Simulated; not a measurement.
# CH3Ge (doublet): PBE, r2SCAN, PBE0, B3LYP, r2SCAN0 over a scan of the distance Ge1–C2, cc-pVTZ

How well do these functionals follow the top wave-function level for CH3Ge (doublet) over a scan of the distance Ge1–C2?

Program: an electronic-structure code, Gaussian basis. Level of theory: cc-pVTZ, all electrons in the functionals. These are calculated values, not measurements.

Plan: PBE, r2SCAN, PBE0, B3LYP, r2SCAN0, at 1.571 Å; 1.750 Å; 1.891 Å; 2.473 Å; 3.186 Å; 4.673 Å.

## 1. The geometry

The geometry derives from a PBE0/def2-TZVP stationary point (not a proven minimum). One bond is set to the value named and the two fragments are kept rigid. No spin-orbit coupling is included. The filled d shell of Ge may be among the frozen orbitals whatever the setting's name suggests.

5 atoms, charge 0, spin multiplicity 2.

Atoms are counted from 1 here; the program's logs count them from 0.

Bond lengths: Ge1–C2 1.750 Å, Ge1–H3 1.529 Å, Ge1–H4 1.522 Å, C2–H5 1.077 Å. Angles: C2–Ge1–H3 123.1°, C2–Ge1–H4 120.6°, H3–Ge1–H4 116.3°, Ge1–C2–H5 152.0°.

No dispersion term is added. B3LYP takes the VWN-RPA correlation.

The geometry shown and the zero of energy belong to the point 1.750 Å. The yardstick, UCCSDT(Q), and other wave-function levels (R restricted, U unrestricted, valence and pair active spaces) come from earlier runs.

## 2. PBE, 1.571 Å

The input, in.yaml:

```yaml
crystal:
  periodic: [false, false, false]
  atoms:
    - {symbol: Ge, position_ang: [0.000000, 0.007676, 0.225643]}
    - {symbol: C, position_ang: [0.000000, -0.083774, -1.342693]}
    - {symbol: H, position_ang: [0.000000, 1.334730, 0.984403]}
    - {symbol: H, position_ang: [0.000000, -1.254582, 1.075736]}
    - {symbol: H, position_ang: [0.000000, 0.364930, -2.322109]}
basis:
  gaussian: {orbitals: cc-pVTZ}
magnetization: {spin_polarized: true, initial_magnetization: 1}
hamiltonian: {xc: {name: PBE}}
output: {orbitals: {seedname: orbitals}}
```

Run with:

```sh
dft run in.yaml --threads 2 --pin off --events-out ev --progress --plain --max-ram 24576MiB --backend cuda --devices 0, --max-vram 18GiB
```

Output (excerpt; [...] marks lines left out):

```text
Functional definition: PBE
  name "PBE"
  cite "Perdew, Burke & Ernzerhof, Phys. Rev. Lett. 77, 3865 (1996) doi:10.1103/PhysRevLett.77.3865"
  parent pbe
[...]
701 factors; their error is unknown
[...]
mean field -57590.50592104 eV, -2116.4120563513 hartree, gradient 3.7e-5 eV, S^2 0.760630; 0 other end points of the search recorded, 0 dependent functions left out
reference -57590.50595310 eV, -2116.4120575293 hartree; 21, 20 occupied and 94, 95 virtual orbitals, 701 factors
Total energy: -57590.50595310 eV, -2116.4120575293 hartree
```

Run time: 6 s. Hardware: 1 × H100 (card shared with other runs) with 2 threads of AMD EPYC 7R13, shared host; peak host memory 0.75 GiB.

From the report: ⟨S²⟩ of the determinant 0.761 (pure doublet: 0.75).

## 3. PBE, 1.750 Å

The input, in.yaml:

```yaml
crystal:
  periodic: [false, false, false]
  atoms:
    - {symbol: Ge, position_ang: [0.000000, 0.009227, 0.252245]}
    - {symbol: C, position_ang: [0.000000, -0.092669, -1.495242]}
    - {symbol: H, position_ang: [0.000000, 1.336281, 1.011005]}
    - {symbol: H, position_ang: [0.000000, -1.253031, 1.102338]}
    - {symbol: H, position_ang: [0.000000, 0.356035, -2.474658]}
basis:
  gaussian: {orbitals: cc-pVTZ}
magnetization: {spin_polarized: true, initial_magnetization: 1}
hamiltonian: {xc: {name: PBE}}
output: {orbitals: {seedname: orbitals}}
```

The command is unchanged.

Output (excerpt; [...] marks lines left out):

```text
Functional definition: PBE
  name "PBE"
  cite "Perdew, Burke & Ernzerhof, Phys. Rev. Lett. 77, 3865 (1996) doi:10.1103/PhysRevLett.77.3865"
  parent pbe
[...]
701 factors; their error is unknown
[...]
mean field -57591.28585719 eV, -2116.4407184759 hartree, gradient 2.9e-5 eV, S^2 0.772671; 0 other end points of the search recorded, 0 dependent functions left out
reference -57591.28589014 eV, -2116.4407196869 hartree; 21, 20 occupied and 94, 95 virtual orbitals, 701 factors
Total energy: -57591.28589014 eV, -2116.4407196869 hartree
```

It took 2.4 s on 1 × H100 (card shared with other runs) with 2 threads of AMD EPYC 7R13, shared host; peak host memory 0.75 GiB.

From the report: ⟨S²⟩ of the determinant 0.773 (pure doublet: 0.75).

## 4. PBE, 1.891 Å

The input, in.yaml:

```yaml
crystal:
  periodic: [false, false, false]
  atoms:
    - {symbol: Ge, position_ang: [0.000000, 0.010442, 0.273079]}
    - {symbol: C, position_ang: [0.000000, -0.099635, -1.614714]}
    - {symbol: H, position_ang: [0.000000, 1.337496, 1.031839]}
    - {symbol: H, position_ang: [0.000000, -1.251816, 1.123172]}
    - {symbol: H, position_ang: [0.000000, 0.349069, -2.594130]}
basis:
  gaussian: {orbitals: cc-pVTZ}
magnetization: {spin_polarized: true, initial_magnetization: 1}
hamiltonian: {xc: {name: PBE}}
output: {orbitals: {seedname: orbitals}}
```

Launched as before.

Output (excerpt; [...] marks lines left out):

```text
Functional definition: PBE
  name "PBE"
  cite "Perdew, Burke & Ernzerhof, Phys. Rev. Lett. 77, 3865 (1996) doi:10.1103/PhysRevLett.77.3865"
  parent pbe
[...]
701 factors; their error is unknown
[...]
mean field -57591.06866383 eV, -2116.4327367675 hartree, gradient 4.3e-5 eV, S^2 0.802300; 5 other end points of the search recorded, 0 dependent functions left out
reference -57591.06869771 eV, -2116.4327380123 hartree; 21, 20 occupied and 94, 95 virtual orbitals, 701 factors
Total energy: -57591.06869771 eV, -2116.4327380123 hartree
```

Run time: 3.9 s. Hardware: 1 × H100 (card shared with other runs) with 2 threads of AMD EPYC 7R13, shared host; peak host memory 0.75 GiB.

From the report: ⟨S²⟩ of the determinant 0.802 (pure doublet: 0.75).

From 1.750 Å: +0.217 eV.

## 5. PBE, 2.473 Å

The input, in.yaml:

```yaml
crystal:
  periodic: [false, false, false]
  atoms:
    - {symbol: Ge, position_ang: [0.000000, 0.015472, 0.359353]}
    - {symbol: C, position_ang: [0.000000, -0.128484, -2.109454]}
    - {symbol: H, position_ang: [0.000000, 1.342526, 1.118113]}
    - {symbol: H, position_ang: [0.000000, -1.246786, 1.209446]}
    - {symbol: H, position_ang: [0.000000, 0.320220, -3.088870]}
basis:
  gaussian: {orbitals: cc-pVTZ}
magnetization: {spin_polarized: true, initial_magnetization: 1}
hamiltonian: {xc: {name: PBE}}
output: {orbitals: {seedname: orbitals}}
```

Same command.

Output (excerpt; [...] marks lines left out):

```text
Functional definition: PBE
  name "PBE"
  cite "Perdew, Burke & Ernzerhof, Phys. Rev. Lett. 77, 3865 (1996) doi:10.1103/PhysRevLett.77.3865"
  parent pbe
[...]
701 factors; their error is unknown
[...]
mean field -57588.52001930 eV, -2116.3390758085 hartree, gradient 2.2e-5 eV, S^2 1.440351; 10 other end points of the search recorded, 0 dependent functions left out
reference -57588.52005671 eV, -2116.3390771831 hartree; 21, 20 occupied and 94, 95 virtual orbitals, 701 factors
Total energy: -57588.52005671 eV, -2116.3390771831 hartree
```

Wall time 15 s (1 × H100 (card shared with other runs) with 2 threads of AMD EPYC 7R13, shared host); peak host memory 0.76 GiB.

From the report: ⟨S²⟩ of the determinant 1.440 (pure doublet: 0.75). The determinant of PBE (⟨S²⟩ 1.44) is far from a pure spin state, so its energy mixes those of several spin states; that is harmless only where they are near-degenerate.

From 1.750 Å: +2.766 eV.

## 6. PBE, 3.186 Å

The input, in.yaml:

```yaml
crystal:
  periodic: [false, false, false]
  atoms:
    - {symbol: Ge, position_ang: [0.000000, 0.021635, 0.465045]}
    - {symbol: C, position_ang: [0.000000, -0.163825, -2.715552]}
    - {symbol: H, position_ang: [0.000000, 1.348689, 1.223805]}
    - {symbol: H, position_ang: [0.000000, -1.240623, 1.315138]}
    - {symbol: H, position_ang: [0.000000, 0.284879, -3.694968]}
basis:
  gaussian: {orbitals: cc-pVTZ}
magnetization: {spin_polarized: true, initial_magnetization: 1}
hamiltonian: {xc: {name: PBE}}
output: {orbitals: {seedname: orbitals}}
```

Launched as before.

Output (excerpt; [...] marks lines left out):

```text
Functional definition: PBE
  name "PBE"
  cite "Perdew, Burke & Ernzerhof, Phys. Rev. Lett. 77, 3865 (1996) doi:10.1103/PhysRevLett.77.3865"
  parent pbe
[...]
701 factors; their error is unknown
[...]
mean field -57586.86438514 eV, -2116.2782323754 hartree, gradient 8.4e-6 eV, S^2 1.353447; 24 other end points of the search recorded, 0 dependent functions left out
reference -57586.86442505 eV, -2116.2782338419 hartree; 21, 20 occupied and 94, 95 virtual orbitals, 701 factors
Total energy: -57586.86442505 eV, -2116.2782338419 hartree
```

Wall time 8 s (1 × H100 (card shared with other runs) with 2 threads of AMD EPYC 7R13, shared host); peak host memory 0.77 GiB.

From the report: ⟨S²⟩ of the determinant 1.353 (pure doublet: 0.75). The determinant of PBE (⟨S²⟩ 1.35) is far from a pure spin state, so its energy mixes those of several spin states; that is harmless only where they are near-degenerate.

From 1.750 Å: +4.421 eV.

## 7. PBE, 4.673 Å

The input, in.yaml:

```yaml
crystal:
  periodic: [false, false, false]
  atoms:
    - {symbol: Ge, position_ang: [0.000000, 0.034488, 0.685473]}
    - {symbol: C, position_ang: [0.000000, -0.237532, -3.979603]}
    - {symbol: H, position_ang: [0.000000, 1.361542, 1.444233]}
    - {symbol: H, position_ang: [0.000000, -1.227770, 1.535566]}
    - {symbol: H, position_ang: [0.000000, 0.211172, -4.959019]}
basis:
  gaussian: {orbitals: cc-pVTZ}
magnetization: {spin_polarized: true, initial_magnetization: 1}
hamiltonian: {xc: {name: PBE}}
output: {orbitals: {seedname: orbitals}}
```

Launched as before.

Output (excerpt; [...] marks lines left out):

```text
Functional definition: PBE
  name "PBE"
  cite "Perdew, Burke & Ernzerhof, Phys. Rev. Lett. 77, 3865 (1996) doi:10.1103/PhysRevLett.77.3865"
  parent pbe
[...]
701 factors; their error is unknown
[...]
mean field -57586.66347525 eV, -2116.2708490729 hartree, gradient 7.2e-6 eV, S^2 1.029734; 12 other end points of the search recorded, 0 dependent functions left out
reference -57586.66352021 eV, -2116.2708507253 hartree; 21, 20 occupied and 94, 95 virtual orbitals, 701 factors
Total energy: -57586.66352021 eV, -2116.2708507253 hartree
```

Wall time 29 s (1 × H100 (card shared with other runs) with 2 threads of AMD EPYC 7R13, shared host); peak host memory 0.76 GiB.

From the report: ⟨S²⟩ of the determinant 1.030 (pure doublet: 0.75).

From 1.750 Å: +4.622 eV.

## 8. r2SCAN, 1.571 Å

The input, in.yaml:

```yaml
crystal:
  periodic: [false, false, false]
  atoms:
    - {symbol: Ge, position_ang: [0.000000, 0.007676, 0.225643]}
    - {symbol: C, position_ang: [0.000000, -0.083774, -1.342693]}
    - {symbol: H, position_ang: [0.000000, 1.334730, 0.984403]}
    - {symbol: H, position_ang: [0.000000, -1.254582, 1.075736]}
    - {symbol: H, position_ang: [0.000000, 0.364930, -2.322109]}
basis:
  gaussian: {orbitals: cc-pVTZ}
magnetization: {spin_polarized: true, initial_magnetization: 1}
hamiltonian: {xc: {name: r2SCAN}}
```

The command is unchanged.

Output (excerpt; [...] marks lines left out):

```text
Functional definition: r2SCAN
  name "r2SCAN"
  cite "Furness, Kaplan, Ning, Perdew & Sun, J. Phys. Chem. Lett. 11, 8208 (2020) doi:10.1021/acs.jpclett.0c02405"
  cite "Furness, Kaplan, Ning, Perdew & Sun, J. Phys. Chem. Lett. 11, 9248 (2020) doi:10.1021/acs.jpclett.0c03077"
  parent r2scan
[...]
701 factors; their error is unknown
[...]
mean field -57599.86604971 eV, -2116.7560347355 hartree, gradient 1.1e-5 eV, S^2 0.773011; 0 other end points of the search recorded, 0 dependent functions left out
reference -57599.86606185 eV, -2116.7560351814 hartree; 21, 20 occupied and 94, 95 virtual orbitals, 701 factors
Total energy: -57599.86606185 eV, -2116.7560351814 hartree
```

It took 4.5 s on 1 × H100 (card shared with other runs) with 2 threads of AMD EPYC 7R13, shared host; peak host memory 0.77 GiB.

From the report: ⟨S²⟩ of the determinant 0.773 (pure doublet: 0.75).

## 9. r2SCAN, 1.750 Å

The input, in.yaml:

```yaml
crystal:
  periodic: [false, false, false]
  atoms:
    - {symbol: Ge, position_ang: [0.000000, 0.009227, 0.252245]}
    - {symbol: C, position_ang: [0.000000, -0.092669, -1.495242]}
    - {symbol: H, position_ang: [0.000000, 1.336281, 1.011005]}
    - {symbol: H, position_ang: [0.000000, -1.253031, 1.102338]}
    - {symbol: H, position_ang: [0.000000, 0.356035, -2.474658]}
basis:
  gaussian: {orbitals: cc-pVTZ}
magnetization: {spin_polarized: true, initial_magnetization: 1}
hamiltonian: {xc: {name: r2SCAN}}
```

Same command.

Output (excerpt; [...] marks lines left out):

```text
Functional definition: r2SCAN
  name "r2SCAN"
  cite "Furness, Kaplan, Ning, Perdew & Sun, J. Phys. Chem. Lett. 11, 8208 (2020) doi:10.1021/acs.jpclett.0c02405"
  cite "Furness, Kaplan, Ning, Perdew & Sun, J. Phys. Chem. Lett. 11, 9248 (2020) doi:10.1021/acs.jpclett.0c03077"
  parent r2scan
[...]
701 factors; their error is unknown
[...]
mean field -57600.59441717 eV, -2116.7828017457 hartree, gradient 2.5e-5 eV, S^2 0.824244; 2 other end points of the search recorded, 0 dependent functions left out
reference -57600.59442946 eV, -2116.7828021976 hartree; 21, 20 occupied and 94, 95 virtual orbitals, 701 factors
Total energy: -57600.59442946 eV, -2116.7828021976 hartree
```

It took 4.5 s on 1 × H100 (card shared with other runs) with 2 threads of AMD EPYC 7R13, shared host; peak host memory 0.77 GiB.

From the report: ⟨S²⟩ of the determinant 0.824 (pure doublet: 0.75).

## 10. r2SCAN, 1.891 Å

The input, in.yaml:

```yaml
crystal:
  periodic: [false, false, false]
  atoms:
    - {symbol: Ge, position_ang: [0.000000, 0.010442, 0.273079]}
    - {symbol: C, position_ang: [0.000000, -0.099635, -1.614714]}
    - {symbol: H, position_ang: [0.000000, 1.337496, 1.031839]}
    - {symbol: H, position_ang: [0.000000, -1.251816, 1.123172]}
    - {symbol: H, position_ang: [0.000000, 0.349069, -2.594130]}
basis:
  gaussian: {orbitals: cc-pVTZ}
magnetization: {spin_polarized: true, initial_magnetization: 1}
hamiltonian: {xc: {name: r2SCAN}}
output: {forces: true}
```

Same command.

Output:

```text
Functional definition: r2SCAN
  name "r2SCAN"
  cite "Furness, Kaplan, Ning, Perdew & Sun, J. Phys. Chem. Lett. 11, 8208 (2020) doi:10.1021/acs.jpclett.0c02405"
  cite "Furness, Kaplan, Ning, Perdew & Sun, J. Phys. Chem. Lett. 11, 9248 (2020) doi:10.1021/acs.jpclett.0c03077"
  parent r2scan
  parameter k0 = 0.174
  parameter k1 = 0.065
  parameter a1 = 4.9479
  exchange = r2scan_x(k0 = k0, k1 = k1, a1 = a1)
  correlation = r2scan_c
701 factors; their error is unknown
mean field evaluation 1: about -57592.7393 eV, gradient 3.7e1 eV
mean field evaluation 2: about -57545.4802 eV, gradient 7.3e1 eV
mean field evaluation 4: about -57600.0986 eV, gradient 5.0e0 eV
mean field evaluation 8: about -57600.3381 eV, gradient 3.6e-1 eV
mean field evaluation 16: about -57600.3536 eV, gradient 8.1e-3 eV
mean field -57600.35356336 eV, -2116.7739505317 hartree, gradient 2.1e-5 eV, S^2 0.971624; 2 other end points of the search recorded, 0 dependent functions left out
the calculation of the forces begins
reference -57600.35357589 eV, -2116.7739509919 hartree; 21, 20 occupied and 94, 95 virtual orbitals, 701 factors
Total energy: -57600.35357589 eV, -2116.7739509919 hartree
Atom 0 at     0.000000     0.010442     0.273079 Å, force     0.000000    -0.050588    -2.725219 eV/Å
Atom 1 at     0.000000    -0.099635    -1.614714 Å, force    -0.000000    -0.087817     3.064659 eV/Å
Atom 2 at     0.000000     1.337496     1.031839 Å, force    -0.000000    -0.060069    -0.149811 eV/Å
Atom 3 at     0.000000    -1.251816     1.123172 Å, force    -0.000000     0.038920    -0.185011 eV/Å
Atom 4 at     0.000000     0.349069    -2.594130 Å, force     0.000000     0.159554    -0.004618 eV/Å
Dipole moment:    -0.000000     0.086162     0.164388 e Å
```

It took 3.6 s on 1 × H100 (card shared with other runs) with 2 threads of AMD EPYC 7R13, shared host; peak host memory 0.77 GiB.

From the report: ⟨S²⟩ of the determinant 0.972 (pure doublet: 0.75).

From 1.750 Å: +0.241 eV.

## 11. r2SCAN, 2.473 Å

The input, in.yaml:

```yaml
crystal:
  periodic: [false, false, false]
  atoms:
    - {symbol: Ge, position_ang: [0.000000, 0.015472, 0.359353]}
    - {symbol: C, position_ang: [0.000000, -0.128484, -2.109454]}
    - {symbol: H, position_ang: [0.000000, 1.342526, 1.118113]}
    - {symbol: H, position_ang: [0.000000, -1.246786, 1.209446]}
    - {symbol: H, position_ang: [0.000000, 0.320220, -3.088870]}
basis:
  gaussian: {orbitals: cc-pVTZ}
magnetization: {spin_polarized: true, initial_magnetization: 1}
hamiltonian: {xc: {name: r2SCAN}}
output: {forces: true}
```

The command is unchanged.

Output:

```text
Functional definition: r2SCAN
  name "r2SCAN"
  cite "Furness, Kaplan, Ning, Perdew & Sun, J. Phys. Chem. Lett. 11, 8208 (2020) doi:10.1021/acs.jpclett.0c02405"
  cite "Furness, Kaplan, Ning, Perdew & Sun, J. Phys. Chem. Lett. 11, 9248 (2020) doi:10.1021/acs.jpclett.0c03077"
  parent r2scan
  parameter k0 = 0.174
  parameter k1 = 0.065
  parameter a1 = 4.9479
  exchange = r2scan_x(k0 = k0, k1 = k1, a1 = a1)
  correlation = r2scan_c
701 factors; their error is unknown
mean field evaluation 1: about -57585.5832 eV, gradient 4.1e1 eV
mean field evaluation 2: about -57510.3008 eV, gradient 8.1e1 eV
mean field evaluation 4: about -57585.1366 eV, gradient 3.4e1 eV
mean field evaluation 8: about -57597.8715 eV, gradient 1.0e0 eV
mean field evaluation 16: about -57597.8796 eV, gradient 5.0e-3 eV
mean field evaluation 32: about -57596.7724 eV, gradient 4.3e-2 eV
mean field evaluation 64: about -57597.8796 eV, gradient 1.5e-2 eV
mean field evaluation 96: about -57596.8374 eV, gradient 7.1e-1 eV
mean field evaluation 128: about -57597.3957 eV, gradient 3.9e0 eV
mean field -57597.87960413 eV, -2116.6830342069 hartree, gradient 5.3e-5 eV, S^2 1.627787; 8 other end points of the search recorded, 0 dependent functions left out
the calculation of the forces begins
reference -57597.87961749 eV, -2116.6830346979 hartree; 21, 20 occupied and 94, 95 virtual orbitals, 701 factors
Total energy: -57597.87961749 eV, -2116.6830346979 hartree
Atom 0 at     0.000000     0.015472     0.359353 Å, force     0.000000     0.131308    -3.325306 eV/Å
Atom 1 at     0.000000    -0.128484    -2.109454 Å, force     0.000000    -0.646847     4.232014 eV/Å
Atom 2 at     0.000000     1.342526     1.118113 Å, force     0.000000     0.046208    -0.335671 eV/Å
Atom 3 at     0.000000    -1.246786     1.209446 Å, force    -0.000000    -0.148952    -0.384236 eV/Å
Atom 4 at     0.000000     0.320220    -3.088870 Å, force    -0.000000     0.618283    -0.186801 eV/Å
Dipole moment:    -0.000000     0.078319     0.168684 e Å
```

Wall time 19 s (1 × H100 (card shared with other runs) with 2 threads of AMD EPYC 7R13, shared host); peak host memory 0.78 GiB.

From the report: ⟨S²⟩ of the determinant 1.628 (pure doublet: 0.75). The determinant of r2SCAN (⟨S²⟩ 1.63) is far from a pure spin state, so its energy mixes those of several spin states; that is harmless only where they are near-degenerate.

From 1.750 Å: +2.715 eV.

## 12. r2SCAN, 3.186 Å

The input, in.yaml:

```yaml
crystal:
  periodic: [false, false, false]
  atoms:
    - {symbol: Ge, position_ang: [0.000000, 0.021635, 0.465045]}
    - {symbol: C, position_ang: [0.000000, -0.163825, -2.715552]}
    - {symbol: H, position_ang: [0.000000, 1.348689, 1.223805]}
    - {symbol: H, position_ang: [0.000000, -1.240623, 1.315138]}
    - {symbol: H, position_ang: [0.000000, 0.284879, -3.694968]}
basis:
  gaussian: {orbitals: cc-pVTZ}
magnetization: {spin_polarized: true, initial_magnetization: 1}
hamiltonian: {xc: {name: r2SCAN}}
output: {forces: true}
```

Same command.

Output:

```text
Functional definition: r2SCAN
  name "r2SCAN"
  cite "Furness, Kaplan, Ning, Perdew & Sun, J. Phys. Chem. Lett. 11, 8208 (2020) doi:10.1021/acs.jpclett.0c02405"
  cite "Furness, Kaplan, Ning, Perdew & Sun, J. Phys. Chem. Lett. 11, 9248 (2020) doi:10.1021/acs.jpclett.0c03077"
  parent r2scan
  parameter k0 = 0.174
  parameter k1 = 0.065
  parameter a1 = 4.9479
  exchange = r2scan_x(k0 = k0, k1 = k1, a1 = a1)
  correlation = r2scan_c
701 factors; their error is unknown
mean field evaluation 1: about -57581.1763 eV, gradient 4.4e1 eV
mean field evaluation 2: about -57438.1296 eV, gradient 8.2e1 eV
mean field evaluation 4: about -57593.2856 eV, gradient 1.4e1 eV
mean field evaluation 8: about -57595.8169 eV, gradient 9.4e-1 eV
mean field evaluation 16: about -57595.9376 eV, gradient 2.4e-1 eV
mean field evaluation 32: about -57596.1125 eV, gradient 2.3e-5 eV
mean field evaluation 64: about -57595.9220 eV, gradient 4.6e-2 eV
mean field evaluation 96: about -57595.9495 eV, gradient 6.7e-2 eV
mean field evaluation 128: about -57594.3158 eV, gradient 8.9e0 eV
mean field evaluation 160: about -57595.5583 eV, gradient 2.3e-5 eV
mean field evaluation 192: about -57595.6176 eV, gradient 5.8e-1 eV
mean field evaluation 224: about -57596.0891 eV, gradient 1.4e0 eV
mean field evaluation 256: about -57595.9219 eV, gradient 5.4e-2 eV
mean field -57596.11249366 eV, -2116.6180940947 hartree, gradient 5.5e-7 eV, S^2 1.710756; 19 other end points of the search recorded, 0 dependent functions left out
the calculation of the forces begins
reference -57596.11250808 eV, -2116.6180946248 hartree; 21, 20 occupied and 94, 95 virtual orbitals, 701 factors
WARN: the results are in doubt because the forces break the atoms' symmetry
Total energy: -57596.11250808 eV, -2116.6180946248 hartree
Atom 0 at     0.000000     0.021635     0.465045 Å, force    -0.534888     0.163271    -2.063011 eV/Å
Atom 1 at     0.000000    -0.163825    -2.715552 Å, force     0.048812    -0.951534     1.460501 eV/Å
Atom 2 at     0.000000     1.348689     1.223805 Å, force     0.212399     0.203616     0.823113 eV/Å
Atom 3 at     0.000000    -1.240623     1.315138 Å, force     0.226061    -0.246261     0.818331 eV/Å
Atom 4 at     0.000000     0.284879    -3.694968 Å, force     0.047616     0.830907    -1.038935 eV/Å
Dipole moment:    -0.004564     0.083879     0.079813 e Å
In doubt: the forces break the atoms' symmetry
```

It took 13 s on 1 × H100 (card shared with other runs) with 2 threads of AMD EPYC 7R13, shared host; peak host memory 0.79 GiB.

From the report: ⟨S²⟩ of the determinant 1.711 (pure doublet: 0.75). The determinant of r2SCAN (⟨S²⟩ 1.71) is far from a pure spin state, so its energy mixes those of several spin states; that is harmless only where they are near-degenerate. Mind the lines of doubt at the end of the log.

From 1.750 Å: +4.482 eV.

(Part 1 of 3 ends here.)
